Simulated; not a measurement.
**AlGaBH (singlet): from a generated start to a stationary point**

Aim: relax a generated start of AlGaBH (singlet) and see which bonds hold.

Method: RKS PBE0/def2-TZVP; program: unnamed code, Gaussian basis.

## (1) Starting geometry

4 atoms, charge 0, spin multiplicity 1.

Atoms are counted from 1 here; the program's logs count them from 0.

Bond lengths: B1–Al2 2.015 Å, B1–H4 1.189 Å. Angles: Al2–B1–H4 127.3°.

As a file:

```
atom     x (Å)     y (Å)     z (Å)
  B1  -1.47950  -0.24398  -0.00274
 Al2   0.51382   0.05133   0.00243
 Ga3   3.29682  -0.39246  -0.00376
  H4  -2.33115   0.58511   0.00407
```

The start was built by rule and, where that kept it together, relaxed with GFN2-xTB. Sticks and bond lists go by distance. No spin-orbit coupling is included. 

## (2) Relaxation

The input, in.yaml:

```yaml
crystal:
  periodic: [false, false, false]
  atoms:
    - {symbol: B, position_ang: [-1.479497, -0.243981, -0.002742]}
    - {symbol: Al, position_ang: [0.513824, 0.051328, 0.002434]}
    - {symbol: Ga, position_ang: [3.296820, -0.392456, -0.003763]}
    - {symbol: H, position_ang: [-2.331147, 0.585109, 0.004071]}
basis:
  gaussian: {orbitals: def2-TZVP}
hamiltonian: {xc: pbe0}
relax: {f_tol: 0.004, max_steps: 80}
```

Run with:

```console
$ dft run in.yaml --threads 1 --pin off --events-out ev --progress --plain --max-ram 2176MiB
```

Standard output:

```text
Functional definition: PBE0
  name "PBE0"
  cite "Adamo & Barone, J. Chem. Phys. 110, 6158 (1999) doi:10.1063/1.478522"
  cite "Perdew, Burke & Ernzerhof, Phys. Rev. Lett. 77, 3865 (1996) doi:10.1103/PhysRevLett.77.3865"
  parent pbe
  parameter a = 0.25
  parameter kappa = 0.804
  parameter beta = 0.06672455060314922
  exchange = (1 - a)*pbe_x(kappa = kappa, mu = beta*pi^2/3) + a*exact_x
  correlation = pbe_c(beta = beta)
905 factors; their error is unknown
mean field evaluation 1: about -59633.1335 eV, gradient 6.3e1 eV
mean field evaluation 2: about -59459.0664 eV, gradient 1.3e2 eV
mean field evaluation 4: about -59648.5742 eV, gradient 2.7e1 eV
mean field evaluation 8: about -59651.6935 eV, gradient 3.7e-1 eV
mean field evaluation 16: about -59651.8943 eV, gradient 5.5e-3 eV
mean field evaluation 32: about -59652.1647 eV, gradient 3.7e-5 eV
mean field -59652.16473491 eV, -2192.1766203183 hartree, gradient 1.4e-6 eV, S^2 0.000000; 3 other end points of the search recorded, 0 dependent functions left out
the calculation of the forces begins
reference -59652.16476165 eV, -2192.1766213012 hartree; 25, 25 occupied and 97, 97 virtual orbitals, 905 factors
relax step   1: F+E_penalty+E_count = -59652.16473491 eV  Δ(F+E_penalty+E_count) = +0.000e0 eV  max|allowed force component| = 7.929e-1 eV/Å  Δτ_max = 0.0000 Å  (171 SCF iters, accepted)
these checks for a lower state are left out or cut short: starts, cluster_reference, orbital_swaps, neighbouring_geometries, increment
905 factors; their error is unknown
mean field -59652.32166659 eV, -2192.1823874512 hartree, gradient 1.4e-6 eV, S^2 0.000000; 0 other end points of the search recorded, 0 dependent functions left out
the calculation of the forces begins
reference -59652.32169357 eV, -2192.1823884427 hartree; 25, 25 occupied and 97, 97 virtual orbitals, 905 factors
relax step   2: F+E_penalty+E_count = -59652.32166659 eV  Δ(F+E_penalty+E_count) = -1.569e-1 eV  max|allowed force component| = 8.276e-1 eV/Å  Δτ_max = 0.1948 Å  (77 SCF iters, accepted)
these checks for a lower state are left out or cut short: starts, cluster_reference, orbital_swaps, neighbouring_geometries, increment
905 factors; their error is unknown
mean field evaluation 64: about -59652.1856 eV, gradient 2.4e-1 eV
mean field -59652.38563586 eV, -2192.1847382785 hartree, gradient 8.1e-7 eV, S^2 0.000000; 0 other end points of the search recorded, 0 dependent functions left out
the calculation of the forces begins
reference -59652.38566324 eV, -2192.1847392849 hartree; 25, 25 occupied and 97, 97 virtual orbitals, 905 factors
relax step   3: F+E_penalty+E_count = -59652.38563586 eV  Δ(F+E_penalty+E_count) = -6.397e-2 eV  max|allowed force component| = 1.443e0 eV/Å  Δτ_max = 0.1947 Å  (92 SCF iters, accepted)
these checks for a lower state are left out or cut short: starts, cluster_reference, orbital_swaps, neighbouring_geometries, increment
905 factors; their error is unknown
mean field -59652.45847213 eV, -2192.1874149622 hartree, gradient 1.9e-7 eV, S^2 0.000000; 0 other end points of the search recorded, 0 dependent functions left out
the calculation of the forces begins
reference -59652.45849928 eV, -2192.1874159600 hartree; 25, 25 occupied and 97, 97 virtual orbitals, 905 factors
relax step   4: F+E_penalty+E_count = -59652.45847213 eV  Δ(F+E_penalty+E_count) = -7.284e-2 eV  max|allowed force component| = 6.764e-1 eV/Å  Δτ_max = 0.0867 Å  (93 SCF iters, accepted)
these checks for a lower state are left out or cut short: starts, cluster_reference, orbital_swaps, neighbouring_geometries, increment
905 factors; their error is unknown
mean field evaluation 96: about -59652.4812 eV, gradient 5.3e-4 eV
mean field -59652.48115108 eV, -2192.1882483983 hartree, gradient 8.6e-8 eV, S^2 0.000000; 0 other end points of the search recorded, 0 dependent functions left out
the calculation of the forces begins
reference -59652.48117757 eV, -2192.1882493717 hartree; 25, 25 occupied and 97, 97 virtual orbitals, 905 factors
relax step   5: F+E_penalty+E_count = -59652.48115108 eV  Δ(F+E_penalty+E_count) = -2.268e-2 eV  max|allowed force component| = 8.900e-2 eV/Å  Δτ_max = 0.0734 Å  (93 SCF iters, accepted)
these checks for a lower state are left out or cut short: starts, cluster_reference, orbital_swaps, neighbouring_geometries, increment
905 factors; their error is unknown
mean field -59652.49173830 eV, -2192.1886374712 hartree, gradient 4.2e-6 eV, S^2 0.000000; 0 other end points of the search recorded, 0 dependent functions left out
the calculation of the forces begins
reference -59652.49176421 eV, -2192.1886384236 hartree; 25, 25 occupied and 97, 97 virtual orbitals, 905 factors
relax step   6: F+E_penalty+E_count = -59652.49173830 eV  Δ(F+E_penalty+E_count) = -1.059e-2 eV  max|allowed force component| = 9.221e-2 eV/Å  Δτ_max = 0.0965 Å  (58 SCF iters, accepted)
these checks for a lower state are left out or cut short: starts, cluster_reference, orbital_swaps, neighbouring_geometries, increment
905 factors; their error is unknown
mean field evaluation 128: about -59652.5057 eV, gradient 1.7e-1 eV
mean field -59652.50603355 eV, -2192.1891628120 hartree, gradient 7.0e-6 eV, S^2 0.000000; 0 other end points of the search recorded, 0 dependent functions left out
the calculation of the forces begins
reference -59652.50605982 eV, -2192.1891637776 hartree; 25, 25 occupied and 97, 97 virtual orbitals, 905 factors
relax step   7: F+E_penalty+E_count = -59652.50603355 eV  Δ(F+E_penalty+E_count) = -1.430e-2 eV  max|allowed force component| = 1.361e-1 eV/Å  Δτ_max = 0.1118 Å  (51 SCF iters, accepted)
these checks for a lower state are left out or cut short: starts, cluster_reference, orbital_swaps, neighbouring_geometries, increment
905 factors; their error is unknown
mean field -59652.52936669 eV, -2192.1900202893 hartree, gradient 4.0e-6 eV, S^2 0.000000; 0 other end points of the search recorded, 0 dependent functions left out
the calculation of the forces begins
reference -59652.52939357 eV, -2192.1900212769 hartree; 25, 25 occupied and 97, 97 virtual orbitals, 905 factors
relax step   8: F+E_penalty+E_count = -59652.52936669 eV  Δ(F+E_penalty+E_count) = -2.333e-2 eV  max|allowed force component| = 1.846e-1 eV/Å  Δτ_max = 0.1457 Å  (50 SCF iters, accepted)
these checks for a lower state are left out or cut short: starts, cluster_reference, orbital_swaps, neighbouring_geometries, increment
905 factors; their error is unknown
mean field evaluation 160: about -59652.5724 eV, gradient 6.5e-6 eV
mean field -59652.57235393 eV, -2192.1916000410 hartree, gradient 3.2e-6 eV, S^2 0.000000; 0 other end points of the search recorded, 0 dependent functions left out
the calculation of the forces begins
reference -59652.57238087 eV, -2192.1916010310 hartree; 25, 25 occupied and 97, 97 virtual orbitals, 905 factors
relax step   9: F+E_penalty+E_count = -59652.57235393 eV  Δ(F+E_penalty+E_count) = -4.299e-2 eV  max|allowed force component| = 2.148e-1 eV/Å  Δτ_max = 0.1951 Å  (58 SCF iters, accepted)
these checks for a lower state are left out or cut short: starts, cluster_reference, orbital_swaps, neighbouring_geometries, increment
905 factors; their error is unknown
mean field -59652.62021488 eV, -2192.1933588987 hartree, gradient 5.2e-6 eV, S^2 0.000000; 0 other end points of the search recorded, 0 dependent functions left out
the calculation of the forces begins
reference -59652.62024158 eV, -2192.1933598797 hartree; 25, 25 occupied and 97, 97 virtual orbitals, 905 factors
relax step  10: F+E_penalty+E_count = -59652.62021488 eV  Δ(F+E_penalty+E_count) = -4.786e-2 eV  max|allowed force component| = 2.134e-1 eV/Å  Δτ_max = 0.1905 Å  (53 SCF iters, accepted)
these checks for a lower state are left out or cut short: starts, cluster_reference, orbital_swaps, neighbouring_geometries, increment
905 factors; their error is unknown
mean field -59652.67566077 eV, -2192.1953964973 hartree, gradient 1.7e-5 eV, S^2 0.000000; 0 other end points of the search recorded, 0 dependent functions left out
the calculation of the forces begins
reference -59652.67568703 eV, -2192.1953974625 hartree; 25, 25 occupied and 97, 97 virtual orbitals, 905 factors
relax step  11: F+E_penalty+E_count = -59652.67566077 eV  Δ(F+E_penalty+E_count) = -5.545e-2 eV  max|allowed force component| = 2.435e-1 eV/Å  Δτ_max = 0.1960 Å  (58 SCF iters, accepted)
these checks for a lower state are left out or cut short: starts, cluster_reference, orbital_swaps, neighbouring_geometries, increment
905 factors; their error is unknown
mean field -59652.73402893 eV, -2192.1975414877 hartree, gradient 1.0e-5 eV, S^2 0.000000; 0 other end points of the search recorded, 0 dependent functions left out
the calculation of the forces begins
reference -59652.73405524 eV, -2192.1975424547 hartree; 25, 25 occupied and 97, 97 virtual orbitals, 905 factors
relax step  12: F+E_penalty+E_count = -59652.73402893 eV  Δ(F+E_penalty+E_count) = -5.837e-2 eV  max|allowed force component| = 1.880e-1 eV/Å  Δτ_max = 0.1950 Å  (50 SCF iters, accepted)
these checks for a lower state are left out or cut short: starts, cluster_reference, orbital_swaps, neighbouring_geometries, increment
905 factors; their error is unknown
mean field evaluation 192: about -59652.5910 eV, gradient 1.4e-1 eV
mean field -59652.79038607 eV, -2192.1996125747 hartree, gradient 4.6e-6 eV, S^2 0.000000; 0 other end points of the search recorded, 0 dependent functions left out
the calculation of the forces begins
reference -59652.79041260 eV, -2192.1996135495 hartree; 25, 25 occupied and 97, 97 virtual orbitals, 905 factors
relax step  13: F+E_penalty+E_count = -59652.79038607 eV  Δ(F+E_penalty+E_count) = -5.636e-2 eV  max|allowed force component| = 2.313e-1 eV/Å  Δτ_max = 0.1952 Å  (50 SCF iters, accepted)
these checks for a lower state are left out or cut short: starts, cluster_reference, orbital_swaps, neighbouring_geometries, increment
905 factors; their error is unknown
mean field -59652.83202246 eV, -2192.2011426835 hartree, gradient 4.0e-8 eV, S^2 0.000000; 0 other end points of the search recorded, 0 dependent functions left out
the calculation of the forces begins
reference -59652.83204823 eV, -2192.2011436306 hartree; 25, 25 occupied and 97, 97 virtual orbitals, 905 factors
relax step  14: F+E_penalty+E_count = -59652.83202246 eV  Δ(F+E_penalty+E_count) = -4.164e-2 eV  max|allowed force component| = 1.361e-1 eV/Å  Δτ_max = 0.1997 Å  (94 SCF iters, accepted)
these checks for a lower state are left out or cut short: starts, cluster_reference, orbital_swaps, neighbouring_geometries, increment
905 factors; their error is unknown
mean field evaluation 224: about -59652.8515 eV, gradient 1.2e-1 eV
mean field -59652.85181204 eV, -2192.2018699374 hartree, gradient 5.4e-6 eV, S^2 0.000000; 0 other end points of the search recorded, 0 dependent functions left out
the calculation of the forces begins
reference -59652.85183765 eV, -2192.2018708784 hartree; 25, 25 occupied and 97, 97 virtual orbitals, 905 factors
relax step  15: F+E_penalty+E_count = -59652.85181204 eV  Δ(F+E_penalty+E_count) = -1.979e-2 eV  max|allowed force component| = 2.310e-1 eV/Å  Δτ_max = 0.1955 Å  (96 SCF iters, accepted)
these checks for a lower state are left out or cut short: starts, cluster_reference, orbital_swaps, neighbouring_geometries, increment
905 factors; their error is unknown
mean field -59653.02576555 eV, -2192.2082626108 hartree, gradient 1.1e-5 eV, S^2 0.000000; 0 other end points of the search recorded, 0 dependent functions left out
the calculation of the forces begins
reference -59653.02579052 eV, -2192.2082635285 hartree; 25, 25 occupied and 97, 97 virtual orbitals, 905 factors
relax step  16: F+E_penalty+E_count = -59653.02576555 eV  Δ(F+E_penalty+E_count) = -1.740e-1 eV  max|allowed force component| = 1.348e0 eV/Å  Δτ_max = 0.1957 Å  (68 SCF iters, accepted)
these checks for a lower state are left out or cut short: starts, cluster_reference, orbital_swaps, neighbouring_geometries, increment
905 factors; their error is unknown
mean field evaluation 256: about -59653.7008 eV, gradient 1.1e-5 eV
mean field -59653.70075578 eV, -2192.2330680443 hartree, gradient 1.2e-5 eV, S^2 0.000000; 0 other end points of the search recorded, 0 dependent functions left out
the calculation of the forces begins
reference -59653.70077996 eV, -2192.2330689328 hartree; 25, 25 occupied and 97, 97 virtual orbitals, 905 factors
relax step  17: F+E_penalty+E_count = -59653.70075578 eV  Δ(F+E_penalty+E_count) = -6.750e-1 eV  max|allowed force component| = 1.043e0 eV/Å  Δτ_max = 0.1950 Å  (51 SCF iters, accepted)
these checks for a lower state are left out or cut short: starts, cluster_reference, orbital_swaps, neighbouring_geometries, increment
905 factors; their error is unknown
mean field -59653.76873778 eV, -2192.2355663367 hartree, gradient 1.6e-5 eV, S^2 0.000000; 0 other end points of the search recorded, 0 dependent functions left out
the calculation of the forces begins
reference -59653.76876185 eV, -2192.2355672212 hartree; 25, 25 occupied and 97, 97 virtual orbitals, 905 factors
relax step  18: F+E_penalty+E_count = -59653.76873778 eV  Δ(F+E_penalty+E_count) = -6.798e-2 eV  max|allowed force component| = 3.133e0 eV/Å  Δτ_max = 0.1950 Å  (40 SCF iters, accepted)
these checks for a lower state are left out or cut short: starts, cluster_reference, orbital_swaps, neighbouring_geometries, increment
905 factors; their error is unknown
mean field -59653.96878863 eV, -2192.2429180699 hartree, gradient 1.4e-5 eV, S^2 0.000000; 0 other end points of the search recorded, 0 dependent functions left out
the calculation of the forces begins
reference -59653.96881282 eV, -2192.2429189587 hartree; 25, 25 occupied and 97, 97 virtual orbitals, 905 factors
relax step  19: F+E_penalty+E_count = -59653.96878863 eV  Δ(F+E_penalty+E_count) = -2.001e-1 eV  max|allowed force component| = 8.564e-1 eV/Å  Δτ_max = 0.0865 Å  (37 SCF iters, accepted)
these checks for a lower state are left out or cut short: starts, cluster_reference, orbital_swaps, neighbouring_geometries, increment
905 factors; their error is unknown
mean field -59653.98682217 eV, -2192.2435807901 hartree, gradient 2.3e-5 eV, S^2 0.000000; 0 other end points of the search recorded, 0 dependent functions left out
the calculation of the forces begins
reference -59653.98684632 eV, -2192.2435816778 hartree; 25, 25 occupied and 97, 97 virtual orbitals, 905 factors
relax step  20: F+E_penalty+E_count = -59653.98682217 eV  Δ(F+E_penalty+E_count) = -1.803e-2 eV  max|allowed force component| = 1.548e-1 eV/Å  Δτ_max = 0.0292 Å  (35 SCF iters, accepted)
these checks for a lower state are left out or cut short: starts, cluster_reference, orbital_swaps, neighbouring_geometries, increment
905 factors; their error is unknown
mean field evaluation 288: about -59653.9909 eV, gradient 1.7e-5 eV
mean field -59653.99087166 eV, -2192.2437296063 hartree, gradient 1.7e-5 eV, S^2 0.000000; 0 other end points of the search recorded, 0 dependent functions left out
the calculation of the forces begins
reference -59653.99089577 eV, -2192.2437304922 hartree; 25, 25 occupied and 97, 97 virtual orbitals, 905 factors
relax step  21: F+E_penalty+E_count = -59653.99087166 eV  Δ(F+E_penalty+E_count) = -4.049e-3 eV  max|allowed force component| = 3.732e-2 eV/Å  Δτ_max = 0.0223 Å  (35 SCF iters, accepted)
these checks for a lower state are left out or cut short: starts, cluster_reference, orbital_swaps, neighbouring_geometries, increment
905 factors; their error is unknown
mean field -59653.99118797 eV, -2192.2437412305 hartree, gradient 1.4e-5 eV, S^2 0.000000; 0 other end points of the search recorded, 0 dependent functions left out
the calculation of the forces begins
reference -59653.99121208 eV, -2192.2437421163 hartree; 25, 25 occupied and 97, 97 virtual orbitals, 905 factors
relax step  22: F+E_penalty+E_count = -59653.99118797 eV  Δ(F+E_penalty+E_count) = -3.163e-4 eV  max|allowed force component| = 2.269e-2 eV/Å  Δτ_max = 0.0072 Å  (37 SCF iters, accepted)
these checks for a lower state are left out or cut short: starts, cluster_reference, orbital_swaps, neighbouring_geometries, increment
905 factors; their error is unknown
mean field -59653.99122771 eV, -2192.2437426909 hartree, gradient 1.3e-5 eV, S^2 0.000000; 0 other end points of the search recorded, 0 dependent functions left out
the calculation of the forces begins
reference -59653.99125181 eV, -2192.2437435766 hartree; 25, 25 occupied and 97, 97 virtual orbitals, 905 factors
relax step  23: F+E_penalty+E_count = -59653.99122771 eV  Δ(F+E_penalty+E_count) = -3.974e-5 eV  max|allowed force component| = 1.943e-3 eV/Å  Δτ_max = 0.0016 Å  (38 SCF iters, accepted)
905 factors; their error is unknown
mean field evaluation 320: about -59653.9912 eV, gradient 1.6e-5 eV
mean field -59653.99122771 eV, -2192.2437426909 hartree, gradient 1.3e-5 eV, S^2 0.000000; 1 other end points of the search recorded, 0 dependent functions left out
the calculation of the forces begins
reference -59653.99125181 eV, -2192.2437435766 hartree; 25, 25 occupied and 97, 97 virtual orbitals, 905 factors
Total energy: -59653.99125181 eV, -2192.2437435766 hartree
Atom 0 at    -0.532917    -0.137067    -0.001076 Å, force     0.001454    -0.000543    -0.000030 eV/Å
Atom 1 at     0.776223     1.466766     0.035858 Å, force     0.000444     0.000248     0.000006 eV/Å
Atom 2 at     1.423393    -0.817967    -0.029172 Å, force     0.000045     0.000459     0.000014 eV/Å
Atom 3 at    -1.666699    -0.511732    -0.005611 Å, force    -0.001943    -0.000165     0.000010 eV/Å
Dipole moment:     0.103901     0.064854     0.001242 e Å
```

Run time: 2.6 min. Hardware: 1 thread of Intel Xeon Platinum 8375C at 2.90GHz, shared host; peak memory 0.31 GiB.

Step by step:

```
step  energy from step 1 (eV)  largest force component (eV/Å)
   1                   0.0000                          0.7929
   2                  -0.1569                          0.8276
   3                  -0.2209                          1.4432
   4                  -0.2937                          0.6764
   5                  -0.3164                          0.0890
   6                  -0.3270                          0.0922
   7                  -0.3413                          0.1361
   8                  -0.3646                          0.1846
   9                  -0.4076                          0.2148
  10                  -0.4555                          0.2134
  11                  -0.5109                          0.2435
  12                  -0.5693                          0.1880
  13                  -0.6257                          0.2313
  14                  -0.6673                          0.1361
  15                  -0.6871                          0.2310
  16                  -0.8610                          1.3485
  17                  -1.5360                          1.0426
  18                  -1.6040                          3.1329
  19                  -1.8041                          0.8564
  20                  -1.8221                          0.1548
  21                  -1.8261                          0.0373
  22                  -1.8265                          0.0227
  23                  -1.8265                          0.0019
```

Bond lengths before and after, largest changes first:

```
   bond  before (Å)  after (Å)  change (Å)
 B1–Ga3       4.779      2.072      -2.707
Al2–Ga3       2.818      2.376      -0.443
 B1–Al2       2.015      2.071      +0.056
  B1–H4       1.189      1.194      +0.006
```

Mulliken charges at the end point, from the report:

```
atom  value (e)
  B1      -0.04
 Al2      -0.02
 Ga3      -0.01
  H4       0.07
```

At the end: Bond lengths: B1–Al2 2.071 Å, B1–Ga3 2.072 Å, B1–H4 1.194 Å, Al2–Ga3 2.376 Å. Angles: Al2–B1–Ga3 70.0°, Al2–B1–H4 147.5°, Ga3–B1–H4 142.5°, B1–Al2–Ga3 55.0°, B1–Ga3–Al2 55.0°.

## (3) Summary of results

| quantity | value |
| --- | --- |
| steps | 23 |
| energy gained | 1.826 eV |
| shift from the start (rms) | 1.436 Å |
| total energy | -59653.9913 eV |
| dipole moment | 0.59 D |

By distance, B1–Ga3, Al2–Ga3 formed. B1–Ga3 went from 4.779 to 2.072 Å. No vibrations were run, so this is a stationary point, not a proven minimum, and this spin need not be the ground state's.
